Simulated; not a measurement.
# GaH4+ (triplet): correlated methods under varied settings at distance Ga1–H4 = 1.305 Å

What do other methods and options give for GaH4+ (triplet) at this geometry, and how long do they take?

Computed with an electronic-structure code, Gaussian basis. Level: the settings change from run to run.

29 further runs of the same task are left out: 10 for a known fault of the program, 12 that didn't finish, 7 set aside as unsound or not needed. Runs told in other sessions of the task aren't counted.

## Step 1: The geometry

The geometry derives from a PBE0/def2-TZVP stationary point (not a proven minimum). One bond is set to the value named and the two fragments are kept rigid. No spin-orbit coupling is included. The filled d shell of Ga may be among the frozen orbitals whatever the setting's name suggests.

5 atoms, charge 1, spin multiplicity 3.

Atoms are counted from 1 here; the program's logs count them from 0.

Bond lengths: Ga1–H2 1.643 Å, Ga1–H3 1.643 Å, Ga1–H4 1.305 Å, Ga1–H5 1.643 Å. Angles: H2–Ga1–H3 69.0°, H2–Ga1–H4 132.8°, H2–Ga1–H5 132.8°, H3–Ga1–H4 132.8°, H3–Ga1–H5 132.8°, H4–Ga1–H5 69.0°.

## Step 2: MRCISD+Q(relaxed)(4,6)/STO-3G

Input file in.yaml:

```yaml
crystal:
  periodic: [false, false, false]
  atoms:
    - {symbol: Ga, position_ang: [-0.001839, 0.001835, -0.003821]}
    - {symbol: H, position_ang: [0.650665, 0.665940, 1.350048]}
    - {symbol: H, position_ang: [-0.664354, -0.652259, 1.350060]}
    - {symbol: H, position_ang: [-0.521335, 0.520068, -1.082979]}
    - {symbol: H, position_ang: [0.662257, -0.660671, -1.352828]}
basis:
  gaussian: {orbitals: STO-3G}
total_charge: 1
magnetization: {spin_polarized: false, initial_magnetization: 2}
correlation: {method: fic_mrcisd_q_relaxed, electrons: valence, active_space: {window: {electrons: 4, orbitals: 6}}}
```

Launch:

```sh
$ dft run in.yaml --threads 1 --pin off --events-out ev --progress --plain --max-ram 2393MiB
```

Output, cut to the lines that bear on the results:

```text
Functional definition: HF
  name "HF"
  cite "Fock, Z. Phys. 61, 126 (1930) doi:10.1007/BF01340294"
  parent pbe
[...]
231 factors; integrals over basis functions are off by at most 5.1e-5 eV
[...]
mean field -51778.94550875 eV, -1902.8411504168 hartree, gradient 1.0e-6 eV, S^2 2.000000; 18 other end points of the search recorded, 0 dependent functions left out
reference -51778.94550875 eV, -1902.8411504168 hartree; 18, 16 occupied and 4, 6 virtual orbitals, 231 factors
state -51779.73274867 eV, -1902.8700809501 hartree
contracted CI cycle   1: correlation -0.00000000 eV, -0.0000000000 hartree, residual 6.31e0 eV
contracted CI cycle   2: correlation -1.16177246 eV, -0.0426943505 hartree, residual 2.15e0 eV
contracted CI cycle   3: correlation -1.28595255 eV, -0.0472578845 hartree, residual 9.84e-1 eV
contracted CI cycle   4: correlation -1.31409934 eV, -0.0482922600 hartree, residual 5.74e-1 eV
contracted CI cycle   5: correlation -1.32786809 eV, -0.0487982523 hartree, residual 4.49e-1 eV
contracted CI cycle   6: correlation -1.33552829 eV, -0.0490797594 hartree, residual 2.75e-1 eV
contracted CI cycle   7: correlation -1.33802712 eV, -0.0491715898 hartree, residual 1.67e-1 eV
contracted CI cycle   8: correlation -1.33908156 eV, -0.0492103395 hartree, residual 1.23e-1 eV
contracted CI cycle   9: correlation -1.33974434 eV, -0.0492346964 hartree, residual 1.04e-1 eV
contracted CI cycle  10: correlation -1.34023844 eV, -0.0492528542 hartree, residual 7.95e-2 eV
[...]
contracted CI cycle   7: correlation -1.46823537 eV, -0.0539566547 hartree, residual 2.65e-1 eV
contracted CI cycle   8: correlation -1.47155932 eV, -0.0540788076 hartree, residual 2.16e-1 eV
contracted CI cycle   9: correlation -1.47383988 eV, -0.0541626165 hartree, residual 1.78e-1 eV
contracted CI cycle  10: correlation -1.47502126 eV, -0.0542060313 hartree, residual 1.05e-1 eV
contracted CI cycle  11: correlation -1.47535911 eV, -0.0542184472 hartree, residual 4.61e-2 eV
contracted CI cycle  12: correlation -1.47542377 eV, -0.0542208233 hartree, residual 2.36e-2 eV
contracted CI cycle  13: correlation -1.47544508 eV, -0.0542216065 hartree, residual 1.72e-2 eV
contracted CI cycle  14: correlation -1.47545745 eV, -0.0542220611 hartree, residual 1.20e-2 eV
contracted CI cycle  15: correlation -1.47546337 eV, -0.0542222787 hartree, residual 8.60e-3 eV
contracted CI cycle  16: correlation -1.47546691 eV, -0.0542224090 hartree, residual 7.03e-3 eV
contracted CI cycle  17: correlation -1.47546907 eV, -0.0542224883 hartree, residual 4.88e-3 eV
contracted CI cycle  18: correlation -1.47546993 eV, -0.0542225199 hartree, residual 3.07e-3 eV
contracted CI cycle  19: correlation -1.47547027 eV, -0.0542225322 hartree, residual 2.11e-3 eV
contracted CI cycle  20: correlation -1.47547045 eV, -0.0542225389 hartree, residual 1.68e-3 eV
state -51779.60724987 eV, -1902.8654689544 hartree; corrected -51781.19533775 eV, -1902.9238301076 hartree
state -51779.60724987 eV, -1902.8654689544 hartree; corrected -51781.19533775 eV, -1902.9238301076 hartree
WARN: the results are in doubt because another end's mean lies 0.125 eV lower, and its corrected mean 0.028 eV higher
Total energy: -51781.19533775 eV, -1902.9238301076 hartree
In doubt: another end's mean lies 0.125 eV lower, and its corrected mean 0.028 eV higher
```

Run time: 2.5 s. Hardware: 1 thread of INTEL XEON PLATINUM 8581C at 2.30GHz, shared host.

From the report: 112 determinants; active occupations 1.95, 1.00, 1.00, 0.05, 0.00, 0.00. Mind the lines of doubt at the end of the log.

## Step 3: NEVPT2(4,5)/cc-pVDZ

in.yaml: that of step 2 with these lines changed.

```diff
@@ -9,5 +9,6 @@
 basis:
-  gaussian: {orbitals: STO-3G}
+  gaussian: {orbitals: cc-pVDZ}
 total_charge: 1
 magnetization: {spin_polarized: false, initial_magnetization: 2}
-correlation: {method: fic_mrcisd_q_relaxed, electrons: valence, active_space: {window: {electrons: 4, orbitals: 6}}}
+correlation: {method: sc_nevpt2, electrons: outside_noble_gas, active_space: {window: {electrons: 4, orbitals: 5}}}
+scf: {lower_state_search: off}
```

Same command.

Output, cut to the lines that bear on the results:

```text
Functional definition: HF
  name "HF"
  cite "Fock, Z. Phys. 61, 126 (1930) doi:10.1007/BF01340294"
  parent pbe
[...]
494 factors; integrals over basis functions are off by at most 2.3e-3 eV
[...]
mean field -52382.25598375 eV, -1925.0124014346 hartree, gradient 6.3e-6 eV, S^2 2.000000; 0 other end points of the search recorded, 0 dependent functions left out
reference -52382.25598375 eV, -1925.0124014346 hartree; 18, 16 occupied and 29, 31 virtual orbitals, 494 factors
state -52383.04489202 eV, -1925.0413932785 hartree
state -52383.04489202 eV, -1925.0413932785 hartree; corrected -52384.45821893 eV, -1925.0933320847 hartree
Total energy: -52384.45821893 eV, -1925.0933320847 hartree
Checks for a lower state left out: stability, starts, cluster_reference, orbital_swaps, neighbouring_geometries, increment
```

Run time: 0.6 s. Hardware: 1 thread of INTEL XEON PLATINUM 8581C at 2.30GHz, shared host.

From the report: 48 determinants; active occupations 1.96, 1.00, 1.00, 0.03, 0.01.

## Step 4: HF (UHF)/cc-pVDZ

Input file in.yaml:

```yaml
crystal:
  periodic: [false, false, false]
  atoms:
    - {symbol: Ga, position_ang: [-0.001839, 0.001835, -0.003821]}
    - {symbol: H, position_ang: [0.650665, 0.665940, 1.350048]}
    - {symbol: H, position_ang: [-0.664354, -0.652259, 1.350060]}
    - {symbol: H, position_ang: [-0.521335, 0.520068, -1.082979]}
    - {symbol: H, position_ang: [0.662257, -0.660671, -1.352828]}
basis:
  gaussian: {orbitals: cc-pVDZ, point_charges: [{charge: 1.00, position_ang: [4.616, -0.665, -0.567]}]}
total_charge: 1
magnetization: {spin_polarized: true, initial_magnetization: 2}
hamiltonian: {xc: hf}
output: {forces: true, orbitals: {seedname: orbitals}}
```

Same command.

Output, cut to the lines that bear on the results:

```text
Functional definition: HF
  name "HF"
  cite "Fock, Z. Phys. 61, 126 (1930) doi:10.1007/BF01340294"
  parent pbe
[...]
494 factors; integrals over basis functions are off by at most 1.1e-3 eV
[...]
mean field -52379.49202307 eV, -1924.9108277529 hartree, gradient 2.1e-5 eV, S^2 2.036161; 0 other end points of the search recorded, 0 dependent functions left out
[...]
reference -52379.49202307 eV, -1924.9108277529 hartree; 18, 16 occupied and 29, 31 virtual orbitals, 494 factors
Total energy: -52379.49202307 eV, -1924.9108277529 hartree
Atom 0 at    -0.001839     0.001835    -0.003821 Å, force     1.624121    -1.639464     6.791910 eV/Å
Atom 1 at     0.650665     0.665940     1.350048 Å, force     0.167836    -0.209568    -0.002047 eV/Å
Atom 2 at    -0.664354    -0.652259     1.350060 Å, force    -0.045935    -0.341198     0.410215 eV/Å
Atom 3 at    -0.521335     0.520068    -1.082979 Å, force    -2.850326     2.807090    -6.353123 eV/Å
Atom 4 at     0.662257    -0.660671    -1.352828 Å, force     0.483661    -0.543182    -0.789830 eV/Å
Dipole moment:    -0.063726    -0.104029     0.012401 e Å
```

Run time: 0.54 s. Hardware: 1 thread of INTEL XEON PLATINUM 8581C at 2.30GHz, shared host.

From the report: ⟨S²⟩ of the determinant 2.036 (pure triplet: 2.00).

## Step 5: NEVPT2(2,9)/cc-pVDZ

Input file in.yaml:

```yaml
crystal:
  periodic: [false, false, false]
  atoms:
    - {symbol: Ga, position_ang: [-0.001839, 0.001835, -0.003821]}
    - {symbol: H, position_ang: [0.650665, 0.665940, 1.350048]}
    - {symbol: H, position_ang: [-0.664354, -0.652259, 1.350060]}
    - {symbol: H, position_ang: [-0.521335, 0.520068, -1.082979]}
    - {symbol: H, position_ang: [0.662257, -0.660671, -1.352828]}
basis:
  gaussian: {orbitals: cc-pVDZ, fitting: {mean_field: def2-universal-jkfit}}
total_charge: 1
magnetization: {spin_polarized: false, initial_magnetization: 2}
correlation: {method: sc_nevpt2, electrons: outside_noble_gas, active_space: {window: {electrons: 2, orbitals: 9}, states: [{multiplicity: 3, weights: [0.5, 1, 1, 0.5]}]}}
accuracy: high
```

Launched as before.

Output, cut to the lines that bear on the results:

```text
Functional definition: HF
  name "HF"
  cite "Fock, Z. Phys. 61, 126 (1930) doi:10.1007/BF01340294"
  parent pbe
[...]
338 factors; integrals over basis functions are off by at most 4.0e-1 eV
[...]
mean field -52382.25369514 eV, -1925.0123173294 hartree, gradient 2.5e-8 eV, S^2 2.000000; 2 other end points of the search recorded, 0 dependent functions left out
reference -52382.25369514 eV, -1925.0123173294 hartree; 18, 16 occupied and 29, 31 virtual orbitals, 338 factors
state -52382.19116103 eV, -1925.0100192436 hartree
state -52374.53583249 eV, -1924.7286911086 hartree
state -52373.60867095 eV, -1924.6946185505 hartree
state -52373.18762441 eV, -1924.6791453753 hartree
state -52382.19116103 eV, -1925.0100192436 hartree; corrected -52384.34079133 eV, -1925.0890166999 hartree
state -52374.53583249 eV, -1924.7286911086 hartree; corrected -52376.92012745 eV, -1924.8163123322 hartree
state -52373.60867095 eV, -1924.6946185505 hartree; corrected -52376.09339334 eV, -1924.7859304140 hartree
state -52373.18762441 eV, -1924.6791453753 hartree; corrected -52375.73070919 eV, -1924.7726020175 hartree
Total energy: -52377.68309035 eV, -1924.8443507016 hartree
```

It took 3.4 s on 1 thread of INTEL XEON PLATINUM 8581C at 2.30GHz, shared host.

From the report: 40 determinants; active occupations (of the averaged states) 0.70, 0.62, 0.47, 0.20, 0.01, 0.00, 0.00, 0.00, 0.00.

## Step 6: CISD/STO-3G

Input file in.yaml:

```yaml
crystal:
  periodic: [false, false, false]
  atoms:
    - {symbol: Ga, position_ang: [-0.001839, 0.001835, -0.003821]}
    - {symbol: H, position_ang: [0.650665, 0.665940, 1.350048]}
    - {symbol: H, position_ang: [-0.664354, -0.652259, 1.350060]}
    - {symbol: H, position_ang: [-0.521335, 0.520068, -1.082979]}
    - {symbol: H, position_ang: [0.662257, -0.660671, -1.352828]}
basis:
  gaussian: {orbitals: STO-3G}
total_charge: 1
magnetization: {spin_polarized: false, initial_magnetization: 2}
correlation: {active_space: {ras: {orbitals: [7, 2, 4], electrons: 16, max_holes: 2, max_particles: 2}, fixed_orbitals: true}}
```

The command is unchanged.

Output, cut to the lines that bear on the results:

```text
Functional definition: HF
  name "HF"
  cite "Fock, Z. Phys. 61, 126 (1930) doi:10.1007/BF01340294"
  parent pbe
[...]
231 factors; integrals over basis functions are off by at most 5.1e-5 eV
[...]
mean field -51778.94550875 eV, -1902.8411504168 hartree, gradient 1.0e-6 eV, S^2 2.000000; 18 other end points of the search recorded, 0 dependent functions left out
reference -51778.94550875 eV, -1902.8411504168 hartree; 18, 16 occupied and 4, 6 virtual orbitals, 231 factors
state -51781.01934481 eV, -1902.9173624861 hartree
Total energy: -51781.01934481 eV, -1902.9173624861 hartree
```

Wall time 0.99 s (1 thread of INTEL XEON PLATINUM 8581C at 2.30GHz, shared host).

From the report: 3,770 determinants.

[end of part 1 of 2]

Hardware used for the timed runs behind this: one thread of Intel Xeon Platinum 8581C. The machines were shared, and the program was a development build.
